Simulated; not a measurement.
# AsH2Se (quartet): wB97M-V, HSE06 over a scan of the distance As1–Se2, cc-pVDZ, part 2 of 3

Gaussian basis; cc-pVDZ, all electrons in the functionals.

**7. wB97M-V, 3.803 Å**

Input file in.yaml:

```yaml
crystal:
  periodic: [false, false, false]
  atoms:
    - {symbol: As, position_ang: [0.000121, -0.335140, 0.544343]}
    - {symbol: Se, position_ang: [0.000086, -0.290607, -3.258396]}
    - {symbol: H, position_ang: [0.000054, 1.178953, 0.634397]}
    - {symbol: H, position_ang: [-0.000260, -0.553205, 2.079657]}
basis:
  gaussian: {orbitals: cc-pVDZ}
magnetization: {spin_polarized: true, initial_magnetization: 3}
hamiltonian: {xc: {name: wB97M-V}}
output: {orbitals: {seedname: orbitals}}
```

The run is started by

```bash
$ dft run in.yaml --threads 1 --pin off --events-out ev --progress --plain --max-ram 2393MiB
```

The program printed, cut to the lines that bear on the results:

```text
Functional definition: wB97M-V
  name "wB97M-V"
  cite "Mardirossian & Head-Gordon, J. Chem. Phys. 144, 214110 (2016) doi:10.1063/1.4952647"
  cite "Becke, J. Chem. Phys. 107, 8554 (1997) doi:10.1063/1.475007"
  cite "Vydrov & Van Voorhis, J. Chem. Phys. 133, 244103 (2010) doi:10.1063/1.3521275"
  # Of w^i u^j: cxij and so on, Table III.
[...]
  gx(w, u) = 1 - cx + cx01*u + cx10*w
[...]
746 factors; integrals over basis functions are off by at most 1.2e-3 eV
187 factors; integrals over basis functions are off by at most 7.5e-6 eV
[...]
mean field -126211.95716878 eV, -4638.2038764155 hartree, gradient 4.1e-6 eV, S^2 3.754849; 5 other end points of the search recorded, 0 dependent functions left out
reference -126211.95720309 eV, -4638.2038776762 hartree; 36, 33 occupied and 28, 31 virtual orbitals, 746 factors
Total energy: -126211.95720309 eV, -4638.2038776762 hartree
```

Wall time 94 s (1 thread of Arm Neoverse V2, shared host); peak memory 0.35 GiB.

From the report: ⟨S²⟩ of the determinant 3.755 (pure quartet: 3.75).

From 2.695 Å: -0.076 eV.

**8. wB97M-V, 4.377 Å**

Input file in.yaml:

```yaml
crystal:
  periodic: [false, false, false]
  atoms:
    - {symbol: As, position_ang: [0.000122, -0.336821, 0.687833]}
    - {symbol: Se, position_ang: [0.000082, -0.285566, -3.688867]}
    - {symbol: H, position_ang: [0.000055, 1.177272, 0.777887]}
    - {symbol: H, position_ang: [-0.000259, -0.554886, 2.223147]}
basis:
  gaussian: {orbitals: cc-pVDZ}
magnetization: {spin_polarized: true, initial_magnetization: 3}
hamiltonian: {xc: {name: wB97M-V}}
output: {forces: true, orbitals: {seedname: orbitals}}
```

Launched as before.

The program printed:

```text
Functional definition: wB97M-V
  name "wB97M-V"
  cite "Mardirossian & Head-Gordon, J. Chem. Phys. 144, 214110 (2016) doi:10.1063/1.4952647"
  cite "Becke, J. Chem. Phys. 107, 8554 (1997) doi:10.1063/1.475007"
  cite "Vydrov & Van Voorhis, J. Chem. Phys. 133, 244103 (2010) doi:10.1063/1.3521275"
  # Of w^i u^j: cxij and so on, Table III.
  parameter omega = 0.3/bohr
  parameter cx = 0.15
  parameter cx01 = 1.007
  parameter cx10 = 0.259
  parameter css00 = 0.443
  parameter css04 = -1.437
  parameter css10 = -4.535
  parameter css20 = -3.390
  parameter css43 = 4.278
  parameter cos00 = 1.000
  parameter cos10 = 1.358
  parameter cos20 = 2.924
  parameter cos21 = -8.812
  parameter cos60 = -1.390
  parameter cos61 = 9.142
  parameter b = 6.0
  parameter c = 0.01
  gx(w, u) = 1 - cx + cx01*u + cx10*w
  gss(w, u) = css00 + css04*u^4 + css10*w + css20*w^2 + css43*w^4*u^3
  gos(w, u) = cos00 + cos10*w + (cos20 + cos21*u)*w^2 + (cos60 + cos61*u)*w^6
  exchange = spin_sum(e_x_unif_sr(omega)*gx(b97_w, b97_u_x)) + cx*exact_x_sr(omega) + exact_x_lr(omega)
  correlation = spin_sum(e_c_pw_mod_same_spin*gss(b97_w, b97_u_same))
      + integral(e_c_pw_mod_opposite_spin*gos(b97_w_opposite, b97_u_opposite)) + vv10(b, c)
745 factors; integrals over basis functions are off by at most 1.2e-3 eV
188 factors; integrals over basis functions are off by at most 7.9e-6 eV
mean field evaluation 1: about -126211.7166 eV, gradient 3.8e0 eV
mean field evaluation 2: about -126211.8852 eV, gradient 1.0e0 eV
mean field evaluation 4: about -126211.9143 eV, gradient 3.3e-1 eV
mean field evaluation 8: about -126211.9162 eV, gradient 7.8e-3 eV
mean field evaluation 16: about -126211.9162 eV, gradient 7.6e-5 eV
mean field evaluation 32: about -126211.9251 eV, gradient 4.4e-3 eV
mean field evaluation 64: about -126211.9233 eV, gradient 1.8e-1 eV
mean field -126211.92507082 eV, -4638.2026968371 hartree, gradient 4.1e-9 eV, S^2 3.754644; 5 other end points of the search recorded, 0 dependent functions left out
the calculation of the forces begins
reference -126211.92510660 eV, -4638.2026981522 hartree; 36, 33 occupied and 28, 31 virtual orbitals, 745 factors
Total energy: -126211.92510660 eV, -4638.2026981522 hartree
Atom 0 at     0.000122    -0.336821     0.687833 Å, force    -0.000048    -0.381318     0.160406 eV/Å
Atom 1 at     0.000082    -0.285566    -3.688867 Å, force     0.000002     0.001095     0.045406 eV/Å
Atom 2 at     0.000055     1.177272     0.777887 Å, force    -0.000052     0.141489     0.188938 eV/Å
Atom 3 at    -0.000259    -0.554886     2.223147 Å, force     0.000098     0.238734    -0.394750 eV/Å
Dipole moment:    -0.000017     0.064034     0.051440 e Å
```

Run time: 2 min. Hardware: 1 thread of Arm Neoverse V2, shared host; peak memory 0.35 GiB.

From the report: ⟨S²⟩ of the determinant 3.755 (pure quartet: 3.75).

From 2.695 Å: -0.043 eV.

**9. wB97M-V, 5.024 Å**

Input file in.yaml:

```yaml
crystal:
  periodic: [false, false, false]
  atoms:
    - {symbol: As, position_ang: [0.000124, -0.338715, 0.849572]}
    - {symbol: Se, position_ang: [0.000077, -0.279884, -4.174084]}
    - {symbol: H, position_ang: [0.000057, 1.175378, 0.939626]}
    - {symbol: H, position_ang: [-0.000257, -0.556780, 2.384886]}
basis:
  gaussian: {orbitals: cc-pVDZ}
magnetization: {spin_polarized: true, initial_magnetization: 3}
hamiltonian: {xc: {name: wB97M-V}}
output: {forces: true, orbitals: {seedname: orbitals}}
```

The command is unchanged.

The program printed:

```text
Functional definition: wB97M-V
  name "wB97M-V"
  cite "Mardirossian & Head-Gordon, J. Chem. Phys. 144, 214110 (2016) doi:10.1063/1.4952647"
  cite "Becke, J. Chem. Phys. 107, 8554 (1997) doi:10.1063/1.475007"
  cite "Vydrov & Van Voorhis, J. Chem. Phys. 133, 244103 (2010) doi:10.1063/1.3521275"
  # Of w^i u^j: cxij and so on, Table III.
  parameter omega = 0.3/bohr
  parameter cx = 0.15
  parameter cx01 = 1.007
  parameter cx10 = 0.259
  parameter css00 = 0.443
  parameter css04 = -1.437
  parameter css10 = -4.535
  parameter css20 = -3.390
  parameter css43 = 4.278
  parameter cos00 = 1.000
  parameter cos10 = 1.358
  parameter cos20 = 2.924
  parameter cos21 = -8.812
  parameter cos60 = -1.390
  parameter cos61 = 9.142
  parameter b = 6.0
  parameter c = 0.01
  gx(w, u) = 1 - cx + cx01*u + cx10*w
  gss(w, u) = css00 + css04*u^4 + css10*w + css20*w^2 + css43*w^4*u^3
  gos(w, u) = cos00 + cos10*w + (cos20 + cos21*u)*w^2 + (cos60 + cos61*u)*w^6
  exchange = spin_sum(e_x_unif_sr(omega)*gx(b97_w, b97_u_x)) + cx*exact_x_sr(omega) + exact_x_lr(omega)
  correlation = spin_sum(e_c_pw_mod_same_spin*gss(b97_w, b97_u_same))
      + integral(e_c_pw_mod_opposite_spin*gos(b97_w_opposite, b97_u_opposite)) + vv10(b, c)
743 factors; integrals over basis functions are off by at most 1.2e-3 eV
188 factors; integrals over basis functions are off by at most 8.0e-6 eV
mean field evaluation 1: about -126211.7620 eV, gradient 3.7e0 eV
mean field evaluation 2: about -126211.8790 eV, gradient 9.0e-1 eV
mean field evaluation 4: about -126211.8992 eV, gradient 2.6e-1 eV
mean field evaluation 8: about -126211.8999 eV, gradient 1.0e-2 eV
mean field evaluation 16: about -126211.9021 eV, gradient 4.3e-4 eV
mean field evaluation 32: about -126211.8995 eV, gradient 1.9e-2 eV
mean field -126211.90214833 eV, -4638.2018544512 hartree, gradient 5.5e-9 eV, S^2 3.754582; 4 other end points of the search recorded, 0 dependent functions left out
the calculation of the forces begins
reference -126211.90218584 eV, -4638.2018558298 hartree; 36, 33 occupied and 28, 31 virtual orbitals, 743 factors
Total energy: -126211.90218584 eV, -4638.2018558298 hartree
Atom 0 at     0.000124    -0.338715     0.849572 Å, force    -0.000040    -0.395941     0.174229 eV/Å
Atom 1 at     0.000077    -0.279884    -4.174084 Å, force     0.000001     0.000762     0.025746 eV/Å
Atom 2 at     0.000057     1.175378     0.939626 Å, force    -0.000055     0.149402     0.197353 eV/Å
Atom 3 at    -0.000257    -0.556780     2.384886 Å, force     0.000094     0.245777    -0.397329 eV/Å
Dipole moment:    -0.000016     0.061939     0.051456 e Å
```

It took 80 s on 1 thread of Arm Neoverse V2, shared host; peak memory 0.35 GiB.

From the report: ⟨S²⟩ of the determinant 3.755 (pure quartet: 3.75).

From 2.695 Å: -0.020 eV.

**10. wB97M-V, 5.783 Å**

Input file in.yaml:

```yaml
crystal:
  periodic: [false, false, false]
  atoms:
    - {symbol: As, position_ang: [0.000125, -0.340937, 1.039309]}
    - {symbol: Se, position_ang: [0.000072, -0.273218, -4.743295]}
    - {symbol: H, position_ang: [0.000058, 1.173156, 1.129363]}
    - {symbol: H, position_ang: [-0.000256, -0.559002, 2.574623]}
basis:
  gaussian: {orbitals: cc-pVDZ}
magnetization: {spin_polarized: true, initial_magnetization: 3}
hamiltonian: {xc: {name: wB97M-V}}
output: {orbitals: {seedname: orbitals}}
```

The command is unchanged.

The program printed, cut to the lines that bear on the results:

```text
Functional definition: wB97M-V
  name "wB97M-V"
  cite "Mardirossian & Head-Gordon, J. Chem. Phys. 144, 214110 (2016) doi:10.1063/1.4952647"
  cite "Becke, J. Chem. Phys. 107, 8554 (1997) doi:10.1063/1.475007"
  cite "Vydrov & Van Voorhis, J. Chem. Phys. 133, 244103 (2010) doi:10.1063/1.3521275"
  # Of w^i u^j: cxij and so on, Table III.
[...]
  gx(w, u) = 1 - cx + cx01*u + cx10*w
[...]
742 factors; integrals over basis functions are off by at most 1.2e-3 eV
188 factors; integrals over basis functions are off by at most 8.1e-6 eV
[...]
mean field -126211.88946205 eV, -4638.2013882389 hartree, gradient 2.4e-6 eV, S^2 3.754563; 4 other end points of the search recorded, 0 dependent functions left out
reference -126211.88950209 eV, -4638.2013897104 hartree; 36, 33 occupied and 28, 31 virtual orbitals, 742 factors
Total energy: -126211.88950209 eV, -4638.2013897104 hartree
```

Wall time 54 s (1 thread of Arm Neoverse V2, shared host); peak memory 0.34 GiB.

From the report: ⟨S²⟩ of the determinant 3.755 (pure quartet: 3.75).

From 2.695 Å: -0.008 eV.

**11. wB97M-V, 7.369 Å**

Input file in.yaml:

```yaml
crystal:
  periodic: [false, false, false]
  atoms:
    - {symbol: As, position_ang: [0.000129, -0.345580, 1.435782]}
    - {symbol: Se, position_ang: [0.000061, -0.259289, -5.932713]}
    - {symbol: H, position_ang: [0.000062, 1.168513, 1.525836]}
    - {symbol: H, position_ang: [-0.000252, -0.563645, 2.971096]}
basis:
  gaussian: {orbitals: cc-pVDZ}
magnetization: {spin_polarized: true, initial_magnetization: 3}
hamiltonian: {xc: {name: wB97M-V}}
output: {orbitals: {seedname: orbitals}}
```

The command is unchanged.

The program printed, cut to the lines that bear on the results:

```text
Functional definition: wB97M-V
  name "wB97M-V"
  cite "Mardirossian & Head-Gordon, J. Chem. Phys. 144, 214110 (2016) doi:10.1063/1.4952647"
  cite "Becke, J. Chem. Phys. 107, 8554 (1997) doi:10.1063/1.475007"
  cite "Vydrov & Van Voorhis, J. Chem. Phys. 133, 244103 (2010) doi:10.1063/1.3521275"
  # Of w^i u^j: cxij and so on, Table III.
[...]
  gx(w, u) = 1 - cx + cx01*u + cx10*w
[...]
742 factors; integrals over basis functions are off by at most 1.2e-3 eV
188 factors; integrals over basis functions are off by at most 8.2e-6 eV
[...]
mean field -126211.88355782 eV, -4638.2011712624 hartree, gradient 4.3e-6 eV, S^2 3.754561; 5 other end points of the search recorded, 0 dependent functions left out
reference -126211.88360185 eV, -4638.2011728806 hartree; 36, 33 occupied and 28, 31 virtual orbitals, 742 factors
Total energy: -126211.88360185 eV, -4638.2011728806 hartree
```

Run time: 2.3 min. Hardware: 1 thread of Arm Neoverse V2, shared host; peak memory 0.41 GiB.

From the report: ⟨S²⟩ of the determinant 3.755 (pure quartet: 3.75).

From 2.695 Å: -0.002 eV.

**12. HSE06, 2.145 Å**

Input file in.yaml:

```yaml
crystal:
  periodic: [false, false, false]
  atoms:
    - {symbol: As, position_ang: [0.000013, -0.021101, 1.075831]}
    - {symbol: Se, position_ang: [-0.000007, 0.004017, -1.069022]}
    - {symbol: H, position_ang: [-0.000054, 1.492992, 1.165885]}
    - {symbol: H, position_ang: [-0.000368, -0.239166, 2.611145]}
basis:
  gaussian: {orbitals: cc-pVDZ}
magnetization: {spin_polarized: true, initial_magnetization: 3}
hamiltonian: {xc: {name: HSE06}}
```

The command is unchanged.

The program printed, cut to the lines that bear on the results:

```text
Functional definition: HSE06
  name "HSE06"
  cite "Heyd, Scuseria & Ernzerhof, J. Chem. Phys. 118, 8207 (2003) doi:10.1063/1.1564060"
  cite "Krukau, Vydrov, Izmaylov & Scuseria, J. Chem. Phys. 125, 224106 (2006) doi:10.1063/1.2404663"
  cite "Heyd & Scuseria, J. Chem. Phys. 120, 7274 (2004) doi:10.1063/1.1668634"
  cite "Ernzerhof & Perdew, J. Chem. Phys. 109, 3313 (1998) doi:10.1063/1.476928"
[...]
741 factors; integrals over basis functions are off by at most 1.2e-3 eV
53 factors; integrals over basis functions are off by at most 4.8e-7 eV
[...]
mean field -126203.25154187 eV, -4637.8839505274 hartree, gradient 2.8e-5 eV, S^2 3.757771; 2 other end points of the search recorded, 0 dependent functions left out
reference -126203.25156969 eV, -4637.8839515498 hartree; 36, 33 occupied and 28, 31 virtual orbitals, 741 factors
Total energy: -126203.25156969 eV, -4637.8839515498 hartree
```

It took 4.8 s on 1 thread of Arm Neoverse V2, shared host.

From the report: ⟨S²⟩ of the determinant 3.758 (pure quartet: 3.75).

**13. HSE06, 2.443 Å**

Input file in.yaml:

```yaml
crystal:
  periodic: [false, false, false]
  atoms:
    - {symbol: As, position_ang: [0.000118, -0.331159, 0.204366]}
    - {symbol: Se, position_ang: [0.000095, -0.302551, -2.238466]}
    - {symbol: H, position_ang: [0.000051, 1.182934, 0.294420]}
    - {symbol: H, position_ang: [-0.000263, -0.549224, 1.739680]}
basis:
  gaussian: {orbitals: cc-pVDZ}
magnetization: {spin_polarized: true, initial_magnetization: 3}
hamiltonian: {xc: {name: HSE06}}
```

Launched as before.

The program printed, cut to the lines that bear on the results:

```text
Functional definition: HSE06
  name "HSE06"
  cite "Heyd, Scuseria & Ernzerhof, J. Chem. Phys. 118, 8207 (2003) doi:10.1063/1.1564060"
  cite "Krukau, Vydrov, Izmaylov & Scuseria, J. Chem. Phys. 125, 224106 (2006) doi:10.1063/1.2404663"
  cite "Heyd & Scuseria, J. Chem. Phys. 120, 7274 (2004) doi:10.1063/1.1668634"
  cite "Ernzerhof & Perdew, J. Chem. Phys. 109, 3313 (1998) doi:10.1063/1.476928"
[...]
741 factors; integrals over basis functions are off by at most 1.2e-3 eV
53 factors; integrals over basis functions are off by at most 4.8e-7 eV
[...]
mean field -126204.13510467 eV, -4637.9164208615 hartree, gradient 1.3e-5 eV, S^2 3.759395; 2 other end points of the search recorded, 0 dependent functions left out
reference -126204.13513182 eV, -4637.9164218593 hartree; 36, 33 occupied and 28, 31 virtual orbitals, 741 factors
Total energy: -126204.13513182 eV, -4637.9164218593 hartree
```

It took 6.5 s on 1 thread of Arm Neoverse V2, shared host.

From the report: ⟨S²⟩ of the determinant 3.759 (pure quartet: 3.75).

(Part 2 of 3 ends here.)
